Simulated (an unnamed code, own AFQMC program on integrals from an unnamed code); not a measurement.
**C₂H₇NSn (singlet): AFQMC on the coupled-cluster ladder as a fragment species, def2-SVP**

Aim: compute C₂H₇NSn (singlet) with auxiliary-field quantum Monte Carlo on the same integrals as coupled cluster, and set the energies side by side.

Computed with the unnamed code, Gaussian basis, and an in-house AFQMC program on its integrals; all values are calculated. Level: def2-SVP, frozen cores.

To be run: PBE (unrestricted); CCSD(T) on RHF; r2SCAN (unrestricted); CCSD(T) on RHF; PBE0 (unrestricted); B3LYP (unrestricted); wB97M-V (unrestricted); B2PLYP (unrestricted); CCSD(T) on RHF; PBE (unrestricted); r2SCAN (unrestricted); PBE0 (unrestricted); B3LYP (unrestricted); wB97M-V (unrestricted); B2PLYP (unrestricted); Phaseless AFQMC, CISD trial on RHF; UHF.

19 further runs of the same task are left out: 4 that didn't finish, 15 set aside as unsound or not needed.

### 1 What is computed

The geometry is a PBE0/def2-SVP stationary point (not a proven minimum). No spin-orbit coupling is included. Elements past krypton take def2 core potentials.

11 atoms, charge 0, spin multiplicity 1.

Atoms are counted from 1 here; the program's logs count them from 0.

Bond lengths: C1–N2 1.440 Å, C1–H5 1.109 Å, C1–H6 1.109 Å, C1–H7 1.098 Å, N2–C3 1.441 Å, N2–Sn4 2.050 Å, C3–H8 1.109 Å, C3–H9 1.101 Å, C3–H10 1.109 Å, Sn4–H11 1.789 Å. Angles: N2–C1–H5 111.6°, N2–C1–H6 111.5°, N2–C1–H7 110.8°, H5–C1–H6 106.5°, H5–C1–H7 108.1°, H6–C1–H7 108.1°, C1–N2–C3 112.7°, C1–N2–Sn4 126.7°, C3–N2–Sn4 120.5°, N2–C3–H8 111.8°, N2–C3–H9 111.1°, N2–C3–H10 111.8°, H8–C3–H9 107.6°, H8–C3–H10 106.6°, H9–C3–H10 107.6°, N2–Sn4–H11 91.5°.

Coordinates:

```
C    -0.9808   -0.6535    0.4107
N     0.1417   -0.0580   -0.2676
C     1.3989   -0.3503    0.3735
Sn    0.0787    1.0987   -1.9585
H    -1.0637   -0.2932    1.4562
H    -0.8856   -1.7570    0.4638
H    -1.9199   -0.4167   -0.1070
H     1.4252    0.0210    1.4177
H     2.2374    0.1160   -0.1672
H     1.5940   -1.4405    0.4196
H    -1.7017    0.9531   -2.0484
```

### 2 PBE (unrestricted)

The input, in.yaml:

```yaml
crystal:
  periodic: [false, false, false]
  atoms:
    - {symbol: C, position_ang: [-0.980778, -0.653491, 0.410707]}
    - {symbol: N, position_ang: [0.141691, -0.057978, -0.267551]}
    - {symbol: C, position_ang: [1.398937, -0.350254, 0.373505]}
    - {symbol: Sn, position_ang: [0.078678, 1.098669, -1.958532]}
    - {symbol: H, position_ang: [-1.063656, -0.293241, 1.456171]}
    - {symbol: H, position_ang: [-0.885605, -1.756979, 0.463810]}
    - {symbol: H, position_ang: [-1.919932, -0.416746, -0.106996]}
    - {symbol: H, position_ang: [1.425153, 0.020968, 1.417747]}
    - {symbol: H, position_ang: [2.237380, 0.115992, -0.167176]}
    - {symbol: H, position_ang: [1.593996, -1.440542, 0.419592]}
    - {symbol: H, position_ang: [-1.701664, 0.953103, -2.048376]}
basis:
  gaussian: {orbitals: def2-SVP}
magnetization: {spin_polarized: true, initial_magnetization: 0}
hamiltonian: {xc: {name: PBE}}
output: {orbitals: {seedname: orbitals}}
```

Launch:

```
dft run in.yaml --threads 1 --pin off --events-out ev --progress --plain --max-ram 5632MiB --backend cpu
```

Log:

```text
Functional definition: PBE
  name "PBE"
  cite "Perdew, Burke & Ernzerhof, Phys. Rev. Lett. 77, 3865 (1996) doi:10.1103/PhysRevLett.77.3865"
  parent pbe
  parameter kappa = 0.804
  parameter beta = 0.06672455060314922
  exchange = pbe_x(kappa = kappa, mu = beta*pi^2/3)
  correlation = pbe_c(beta = beta)
1185 factors; their error is unknown
mean field evaluation 1: about -9488.8940 eV, gradient 4.8e1 eV
mean field evaluation 2: about -9403.6708 eV, gradient 1.2e2 eV
mean field evaluation 4: about -9500.4778 eV, gradient 1.5e1 eV
mean field evaluation 8: about -9501.4480 eV, gradient 3.3e-1 eV
mean field evaluation 16: about -9501.4043 eV, gradient 3.4e-4 eV
mean field -9501.40425371 eV, -349.1701660405 hartree, gradient 1.4e-5 eV, S^2 0.000000; 0 other end points of the search recorded, 0 dependent functions left out
reference -9501.40428889 eV, -349.1701673336 hartree; 24, 24 occupied and 79, 79 virtual orbitals, 1185 factors
Total energy: -9501.40428889 eV, -349.1701673336 hartree
```

Run time: 3.5 s. Hardware: 1 thread of AMD EPYC 7R13 (Zen 3), shared host; peak memory 2.7 GiB.

From the report: ⟨S²⟩ of the determinant 0.000 (pure singlet: 0.00).

### 3 CCSD(T) on RHF

Edit in.yaml of step 2 so:

```diff
@@ -16,4 +16,3 @@
   gaussian: {orbitals: def2-SVP}
-magnetization: {spin_polarized: true, initial_magnetization: 0}
-hamiltonian: {xc: {name: PBE}}
-output: {orbitals: {seedname: orbitals}}
+magnetization: {spin_polarized: false}
+correlation: {method: ccsd_t, electrons: outside_noble_gas, hamiltonian_folder: ham}
```

Launch:

```
dft run in.yaml --threads 1 --pin off --events-out ev --progress --plain --max-ram 16896MiB --backend cuda --devices 0, --max-vram 18GiB
```

Log (excerpt; [...] marks lines left out):

```text
Functional definition: HF
  name "HF"
  cite "Fock, Z. Phys. 61, 126 (1930) doi:10.1007/BF01340294"
  parent pbe
[...]
1142 factors; integrals over basis functions are off by at most 1.3e-3 eV
[...]
mean field -9455.40414391 eV, -347.4796931857 hartree, gradient 3.1e-6 eV, S^2 0.000000; 0 other end points of the search recorded, 0 dependent functions left out
12 core orbitals not correlated: weight in the atoms' cores, before any rotation towards them, 0.982 or more for the frozen orbitals, at most 0.024 for the correlated occupied ones
reference -9455.40414391 eV, -347.4796931857 hartree; 12, 12 occupied and 79, 79 virtual orbitals, 1142 factors
second order -14.65121578 eV of doubles, -0.00000000 eV of singles
cycle   1  -15.40089507 eV  change   -7.5e-1 eV  update   1.2e-1
[...]
cycle  10  -16.04833095 eV  change    2.7e-5 eV  update   2.5e-5
perturbative correction -0.52650413 eV, -0.0193486698 hartree
Total energy: -9471.97897899 eV, -348.0888071398 hartree
```

Wall time 8 s (1 × NVIDIA H100 80GB HBM3 with 1 thread of AMD EPYC 7R13 (Zen 3), shared host); peak host memory 2.7 GiB.

From the report: correlation -16.5748 eV; T1 0.022; largest double amplitude 0.06.

This run also writes the integrals to the folder ham.

### 4 r2SCAN (unrestricted)

Edit in.yaml of step 3 so:

```diff
@@ -16,3 +16,3 @@
   gaussian: {orbitals: def2-SVP}
-magnetization: {spin_polarized: false}
-correlation: {method: ccsd_t, electrons: outside_noble_gas, hamiltonian_folder: ham}
+magnetization: {spin_polarized: true, initial_magnetization: 0}
+hamiltonian: {xc: {name: r2SCAN}}
```

Launch:

```
dft run in.yaml --threads 1 --pin off --events-out ev --progress --plain --max-ram 5632MiB --backend cpu
```

Log:

```text
Functional definition: r2SCAN
  name "r2SCAN"
  cite "Furness, Kaplan, Ning, Perdew & Sun, J. Phys. Chem. Lett. 11, 8208 (2020) doi:10.1021/acs.jpclett.0c02405"
  cite "Furness, Kaplan, Ning, Perdew & Sun, J. Phys. Chem. Lett. 11, 9248 (2020) doi:10.1021/acs.jpclett.0c03077"
  parent r2scan
  parameter k0 = 0.174
  parameter k1 = 0.065
  parameter a1 = 4.9479
  exchange = r2scan_x(k0 = k0, k1 = k1, a1 = a1)
  correlation = r2scan_c
1185 factors; their error is unknown
mean field evaluation 1: about -9496.2340 eV, gradient 4.4e1 eV
mean field evaluation 2: about -9433.0872 eV, gradient 1.0e2 eV
mean field evaluation 4: about -9505.9827 eV, gradient 8.5e0 eV
mean field evaluation 8: about -9506.2792 eV, gradient 1.4e-1 eV
mean field evaluation 16: about -9506.2339 eV, gradient 2.2e-4 eV
mean field -9506.23394769 eV, -349.3476540208 hartree, gradient 4.1e-5 eV, S^2 0.000000; 1 other end points of the search recorded, 0 dependent functions left out
reference -9506.23396096 eV, -349.3476545084 hartree; 24, 24 occupied and 79, 79 virtual orbitals, 1185 factors
Total energy: -9506.23396096 eV, -349.3476545084 hartree
```

Wall time 8.5 s (1 thread of AMD EPYC 7R13 (Zen 3), shared host); peak memory 2.7 GiB.

From the report: ⟨S²⟩ of the determinant 0.000 (pure singlet: 0.00).

### 5 CCSD(T) on RHF

Edit in.yaml of step 4 so:

```diff
@@ -15,4 +15,4 @@
 basis:
-  gaussian: {orbitals: def2-SVP}
-magnetization: {spin_polarized: true, initial_magnetization: 0}
-hamiltonian: {xc: {name: r2SCAN}}
+  gaussian: {orbitals: def2-TZVPP}
+magnetization: {spin_polarized: false}
+correlation: {method: ccsd_t, electrons: outside_noble_gas}
```

Launch:

```
dft run in.yaml --threads 1 --pin off --events-out ev --progress --plain --max-ram 16896MiB --backend cuda --devices 0, --max-vram 18GiB
```

Log (excerpt; [...] marks lines left out):

```text
Functional definition: HF
  name "HF"
  cite "Fock, Z. Phys. 61, 126 (1930) doi:10.1007/BF01340294"
  parent pbe
[...]
1586 factors; integrals over basis functions are off by at most 1.1e-3 eV
[...]
mean field -9459.68884341 eV, -347.6371529881 hartree, gradient 9.9e-7 eV, S^2 0.000000; 0 other end points of the search recorded, 0 dependent functions left out
12 core orbitals not correlated: weight in the atoms' cores, before any rotation towards them, 0.977 or more for the frozen orbitals, at most 0.032 for the correlated occupied ones
reference -9459.68884341 eV, -347.6371529881 hartree; 12, 12 occupied and 217, 217 virtual orbitals, 1586 factors
second order -18.05806319 eV of doubles, -0.00000000 eV of singles
cycle   1  -18.50918727 eV  change   -4.5e-1 eV  update   1.2e-1
[...]
cycle  11  -19.17031292 eV  change   -9.9e-6 eV  update   1.2e-5
perturbative correction -0.80849182 eV, -0.0297115264 hartree
Total energy: -9479.66764815 eV, -348.3713605201 hartree
```

Run time: 7.5 s. Hardware: 1 × NVIDIA H100 80GB HBM3 with 1 thread of AMD EPYC 7R13 (Zen 3), shared host; peak host memory 2.7 GiB.

From the report: correlation -19.9788 eV; T1 0.019; largest double amplitude 0.05.

### 6 PBE0 (unrestricted)

Edit in.yaml of step 5 so:

```diff
@@ -15,4 +15,5 @@
 basis:
-  gaussian: {orbitals: def2-TZVPP}
-magnetization: {spin_polarized: false}
-correlation: {method: ccsd_t, electrons: outside_noble_gas}
+  gaussian: {orbitals: def2-SVP}
+magnetization: {spin_polarized: true, initial_magnetization: 0}
+hamiltonian: {xc: {name: PBE0}}
+output: {orbitals: {seedname: orbitals}}
```

Launch:

```
dft run in.yaml --threads 1 --pin off --events-out ev --progress --plain --max-ram 5632MiB --backend cpu
```

Log:

```text
Functional definition: PBE0
  name "PBE0"
  cite "Adamo & Barone, J. Chem. Phys. 110, 6158 (1999) doi:10.1063/1.478522"
  cite "Perdew, Burke & Ernzerhof, Phys. Rev. Lett. 77, 3865 (1996) doi:10.1103/PhysRevLett.77.3865"
  parent pbe
  parameter a = 0.25
  parameter kappa = 0.804
  parameter beta = 0.06672455060314922
  exchange = (1 - a)*pbe_x(kappa = kappa, mu = beta*pi^2/3) + a*exact_x
  correlation = pbe_c(beta = beta)
1142 factors; integrals over basis functions are off by at most 1.3e-3 eV
mean field evaluation 1: about -9494.2601 eV, gradient 3.8e1 eV
mean field evaluation 2: about -9454.8810 eV, gradient 8.7e1 eV
mean field evaluation 4: about -9501.7918 eV, gradient 4.3e0 eV
mean field evaluation 8: about -9502.0920 eV, gradient 4.0e-1 eV
mean field evaluation 16: about -9502.0928 eV, gradient 5.7e-5 eV
mean field -9502.09278562 eV, -349.1954691218 hartree, gradient 5.7e-5 eV, S^2 0.000000; 1 other end points of the search recorded, 0 dependent functions left out
reference -9502.09281250 eV, -349.1954701094 hartree; 24, 24 occupied and 79, 79 virtual orbitals, 1142 factors
Total energy: -9502.09281250 eV, -349.1954701094 hartree
```

Run time: 5.5 s. Hardware: 1 thread of AMD EPYC 7R13 (Zen 3), shared host; peak memory 2.7 GiB.

From the report: ⟨S²⟩ of the determinant 0.000 (pure singlet: 0.00).

### 7 B3LYP (unrestricted)

Edit in.yaml of step 6 so:

```diff
@@ -17,3 +17,2 @@
 magnetization: {spin_polarized: true, initial_magnetization: 0}
-hamiltonian: {xc: {name: PBE0}}
-output: {orbitals: {seedname: orbitals}}
+hamiltonian: {xc: {name: B3LYP}}
```

The command is unchanged.

Log (excerpt; [...] marks lines left out):

```text
Functional definition: B3LYP
  name "B3LYP"
  cite "Stephens, Devlin, Chabalowski & Frisch, J. Phys. Chem. 98, 11623 (1994) doi:10.1021/j100096a001"
  cite "Becke, Phys. Rev. A 38, 3098 (1988) doi:10.1103/PhysRevA.38.3098"
  cite "Lee, Yang & Parr, Phys. Rev. B 37, 785 (1988) doi:10.1103/PhysRevB.37.785"
  cite "Vosko, Wilk & Nusair, Can. J. Phys. 58, 1200 (1980) doi:10.1139/p80-159"
[...]
1142 factors; integrals over basis functions are off by at most 1.3e-3 eV
[...]
mean field -9508.53588269 eV, -349.4322485719 hartree, gradient 7.2e-6 eV, S^2 0.000000; 0 other end points of the search recorded, 0 dependent functions left out
reference -9508.53611997 eV, -349.4322572915 hartree; 24, 24 occupied and 79, 79 virtual orbitals, 1142 factors
Total energy: -9508.53611997 eV, -349.4322572915 hartree
```

Run time: 4.6 s. Hardware: 1 thread of AMD EPYC 7R13 (Zen 3), shared host; peak memory 2.7 GiB.

From the report: ⟨S²⟩ of the determinant 0.000 (pure singlet: 0.00).

### 8 wB97M-V (unrestricted)

Edit in.yaml of step 7 so:

```diff
@@ -17,2 +17,3 @@
 magnetization: {spin_polarized: true, initial_magnetization: 0}
-hamiltonian: {xc: {name: B3LYP}}
+hamiltonian: {xc: {name: wB97M-V}}
+output: {orbitals: {seedname: orbitals}}
```

Same command.

Log (excerpt; [...] marks lines left out):

```text
Functional definition: wB97M-V
  name "wB97M-V"
  cite "Mardirossian & Head-Gordon, J. Chem. Phys. 144, 214110 (2016) doi:10.1063/1.4952647"
  cite "Becke, J. Chem. Phys. 107, 8554 (1997) doi:10.1063/1.475007"
  cite "Vydrov & Van Voorhis, J. Chem. Phys. 133, 244103 (2010) doi:10.1063/1.3521275"
  # Of w^i u^j: cxij and so on, Table III.
[...]
  gx(w, u) = 1 - cx + cx01*u + cx10*w
  gss(w, u) = css00 + css04*u^4 + css10*w + css20*w^2 + css43*w^4*u^3
  gos(w, u) = cos00 + cos10*w + (cos20 + cos21*u)*w^2 + (cos60 + cos61*u)*w^6
[...]
      + integral(e_c_pw_mod_opposite_spin*gos(b97_w_opposite, b97_u_opposite)) + vv10(b, c)
1142 factors; integrals over basis functions are off by at most 1.3e-3 eV
312 factors; integrals over basis functions are off by at most 8.2e-6 eV
[...]
mean field -9502.82938062 eV, -349.2225384885 hartree, gradient 2.1e-5 eV, S^2 0.000000; 0 other end points of the search recorded, 0 dependent functions left out
reference -9502.82942494 eV, -349.2225401173 hartree; 24, 24 occupied and 79, 79 virtual orbitals, 1142 factors
Total energy: -9502.82942494 eV, -349.2225401173 hartree
```

Wall time 17 s (1 thread of AMD EPYC 7R13 (Zen 3), shared host); peak memory 2.7 GiB.

From the report: ⟨S²⟩ of the determinant 0.000 (pure singlet: 0.00).

### 9 B2PLYP (unrestricted)

Edit in.yaml of step 8 so:

```diff
@@ -17,3 +17,3 @@
 magnetization: {spin_polarized: true, initial_magnetization: 0}
-hamiltonian: {xc: {name: wB97M-V}}
-output: {orbitals: {seedname: orbitals}}
+hamiltonian: {xc: {name: B2PLYP}}
+correlation: {electrons: outside_noble_gas}
```

Launched as before.

Log (excerpt; [...] marks lines left out):

```text
Functional definition: B2PLYP
  name "B2PLYP"
  cite "Grimme, J. Chem. Phys. 124, 034108 (2006) doi:10.1063/1.2148954"
  cite "Becke, Phys. Rev. A 38, 3098 (1988) doi:10.1103/PhysRevA.38.3098"
  cite "Lee, Yang & Parr, Phys. Rev. B 37, 785 (1988) doi:10.1103/PhysRevB.37.785"
[...]
1142 factors; integrals over basis functions are off by at most 1.3e-3 eV
[...]
mean field -9489.48001587 eV, -348.7319583828 hartree, gradient 2.6e-6 eV, S^2 0.000000; 3 other end points of the search recorded, 0 dependent functions left out
12 core orbitals not correlated: weight in the atoms' cores, before any rotation towards them, 0.982 or more for the frozen orbitals, at most 0.024 for the correlated occupied ones
reference -9489.48016712 eV, -348.7319639409 hartree; 12, 12 occupied and 79, 79 virtual orbitals, 1142 factors
second order -18.22791941 eV of doubles, -0.00000000 eV of singles
Total energy: -9494.40170536 eV, -348.9128271353 hartree
```

It took 8.5 s on 1 thread of AMD EPYC 7R13 (Zen 3), shared host; peak memory 2.7 GiB.

From the report: ⟨S²⟩ of the determinant 0.000 (pure singlet: 0.00).

### 10 CCSD(T) on RHF

Edit in.yaml of step 9 so:

```diff
@@ -15,5 +15,4 @@
 basis:
-  gaussian: {orbitals: def2-SVP}
-magnetization: {spin_polarized: true, initial_magnetization: 0}
-hamiltonian: {xc: {name: B2PLYP}}
-correlation: {electrons: outside_noble_gas}
+  gaussian: {orbitals: "def2-QZVPP.json"}
+magnetization: {spin_polarized: false}
+correlation: {method: ccsd_t, electrons: outside_noble_gas}
```

Launch:

```
dft run in.yaml --threads 1 --pin off --events-out ev --progress --plain --max-ram 16896MiB --backend cuda --devices 0, --max-vram 18GiB
```

Log (excerpt; [...] marks lines left out):

```text
Functional definition: HF
  name "HF"
  cite "Fock, Z. Phys. 61, 126 (1930) doi:10.1007/BF01340294"
  parent pbe
[...]
2786 factors; integrals over basis functions are off by at most 1.1e-3 eV
[...]
mean field -9459.91650156 eV, -347.6455192705 hartree, gradient 9.8e-7 eV, S^2 0.000000; 0 other end points of the search recorded, 0 dependent functions left out
12 core orbitals not correlated: weight in the atoms' cores, before any rotation towards them, 0.976 or more for the frozen orbitals, at most 0.033 for the correlated occupied ones
reference -9459.91650156 eV, -347.6455192705 hartree; 12, 12 occupied and 439, 439 virtual orbitals, 2786 factors
second order -19.23063681 eV of doubles, -0.00000000 eV of singles
cycle   1  -19.43617312 eV  change   -2.1e-1 eV  update   1.2e-1
[...]
cycle  11  -20.11204965 eV  change    6.8e-6 eV  update   1.3e-5
perturbative correction -0.88999160 eV, -0.0327065880 hartree
Total energy: -9480.91854280 eV, -348.4173300506 hartree
```

It took 57 s on 1 × NVIDIA H100 80GB HBM3 with 1 thread of AMD EPYC 7R13 (Zen 3), shared host; peak host memory 2.7 GiB.

From the report: correlation -21.0020 eV; T1 0.018; largest double amplitude 0.05.

### 11 PBE (unrestricted)

Edit in.yaml of step 10 so:

```diff
@@ -15,4 +15,5 @@
 basis:
-  gaussian: {orbitals: "def2-QZVPP.json"}
-magnetization: {spin_polarized: false}
-correlation: {method: ccsd_t, electrons: outside_noble_gas}
+  gaussian: {orbitals: def2-TZVP}
+magnetization: {spin_polarized: true, initial_magnetization: 0}
+hamiltonian: {xc: {name: PBE}}
+output: {orbitals: {seedname: orbitals}}
```

Same command.

Log:

```text
Functional definition: PBE
  name "PBE"
  cite "Perdew, Burke & Ernzerhof, Phys. Rev. Lett. 77, 3865 (1996) doi:10.1103/PhysRevLett.77.3865"
  parent pbe
  parameter kappa = 0.804
  parameter beta = 0.06672455060314922
  exchange = pbe_x(kappa = kappa, mu = beta*pi^2/3)
  correlation = pbe_c(beta = beta)
1211 factors; their error is unknown
mean field evaluation 1: about -9488.7159 eV, gradient 5.9e1 eV
mean field evaluation 2: about -9363.0867 eV, gradient 1.5e2 eV
mean field evaluation 4: about -9502.8126 eV, gradient 2.7e1 eV
mean field evaluation 8: about -9505.7583 eV, gradient 1.1e-1 eV
mean field evaluation 16: about -9505.7293 eV, gradient 4.4e-3 eV
mean field -9505.72928830 eV, -349.3291081301 hartree, gradient 9.3e-6 eV, S^2 0.000000; 0 other end points of the search recorded, 0 dependent functions left out
reference -9505.72933766 eV, -349.3291099442 hartree; 24, 24 occupied and 161, 161 virtual orbitals, 1211 factors
Total energy: -9505.72933766 eV, -349.3291099442 hartree
```

Run time: 5.5 s. Hardware: 1 × NVIDIA H100 80GB HBM3 with 1 thread of AMD EPYC 7R13 (Zen 3), shared host; peak host memory 2.7 GiB.

From the report: ⟨S²⟩ of the determinant 0.000 (pure singlet: 0.00).

### 12 r2SCAN (unrestricted)

Edit in.yaml of step 11 so:

```diff
@@ -17,3 +17,2 @@
 magnetization: {spin_polarized: true, initial_magnetization: 0}
-hamiltonian: {xc: {name: PBE}}
-output: {orbitals: {seedname: orbitals}}
+hamiltonian: {xc: {name: r2SCAN}}
```

Launched as before.

Log:

```text
Functional definition: r2SCAN
  name "r2SCAN"
  cite "Furness, Kaplan, Ning, Perdew & Sun, J. Phys. Chem. Lett. 11, 8208 (2020) doi:10.1021/acs.jpclett.0c02405"
  cite "Furness, Kaplan, Ning, Perdew & Sun, J. Phys. Chem. Lett. 11, 9248 (2020) doi:10.1021/acs.jpclett.0c03077"
  parent r2scan
  parameter k0 = 0.174
  parameter k1 = 0.065
  parameter a1 = 4.9479
  exchange = r2scan_x(k0 = k0, k1 = k1, a1 = a1)
  correlation = r2scan_c
1211 factors; their error is unknown
mean field evaluation 1: about -9496.6091 eV, gradient 5.4e1 eV
mean field evaluation 2: about -9409.2727 eV, gradient 1.3e2 eV
mean field evaluation 4: about -9509.9794 eV, gradient 1.3e1 eV
mean field evaluation 8: about -9510.6131 eV, gradient 2.3e-1 eV
mean field evaluation 16: about -9510.5830 eV, gradient 4.5e-4 eV
mean field -9510.58304552 eV, -349.5074804181 hartree, gradient 5.3e-5 eV, S^2 0.000000; 1 other end points of the search recorded, 0 dependent functions left out
reference -9510.58306526 eV, -349.5074811436 hartree; 24, 24 occupied and 161, 161 virtual orbitals, 1211 factors
Total energy: -9510.58306526 eV, -349.5074811436 hartree
```

It took 7.5 s on 1 × NVIDIA H100 80GB HBM3 with 1 thread of AMD EPYC 7R13 (Zen 3), shared host; peak host memory 2.7 GiB.

From the report: ⟨S²⟩ of the determinant 0.000 (pure singlet: 0.00).

### 13 PBE0 (unrestricted)

Edit in.yaml of step 12 so:

```diff
@@ -17,2 +17,3 @@
 magnetization: {spin_polarized: true, initial_magnetization: 0}
-hamiltonian: {xc: {name: r2SCAN}}
+hamiltonian: {xc: {name: PBE0}}
+output: {orbitals: {seedname: orbitals}}
```

Same command.

Log:

```text
Functional definition: PBE0
  name "PBE0"
  cite "Adamo & Barone, J. Chem. Phys. 110, 6158 (1999) doi:10.1063/1.478522"
  cite "Perdew, Burke & Ernzerhof, Phys. Rev. Lett. 77, 3865 (1996) doi:10.1103/PhysRevLett.77.3865"
  parent pbe
  parameter a = 0.25
  parameter kappa = 0.804
  parameter beta = 0.06672455060314922
  exchange = (1 - a)*pbe_x(kappa = kappa, mu = beta*pi^2/3) + a*exact_x
  correlation = pbe_c(beta = beta)
1284 factors; their error is unknown
mean field evaluation 1: about -9495.4212 eV, gradient 4.8e1 eV
mean field evaluation 2: about -9439.0451 eV, gradient 1.1e2 eV
mean field evaluation 4: about -9506.0607 eV, gradient 6.6e0 eV
mean field evaluation 8: about -9506.2349 eV, gradient 2.3e-1 eV
mean field evaluation 16: about -9506.3067 eV, gradient 1.9e-4 eV
mean field -9506.30674632 eV, -349.3503293211 hartree, gradient 2.5e-5 eV, S^2 0.000000; 0 other end points of the search recorded, 0 dependent functions left out
reference -9506.30678333 eV, -349.3503306812 hartree; 24, 24 occupied and 161, 161 virtual orbitals, 1284 factors
Total energy: -9506.30678333 eV, -349.3503306812 hartree
```

It took 9 s on 1 × NVIDIA H100 80GB HBM3 with 1 thread of AMD EPYC 7R13 (Zen 3), shared host; peak host memory 2.7 GiB.

From the report: ⟨S²⟩ of the determinant 0.000 (pure singlet: 0.00).

(Part 1 of 2 ends here.)
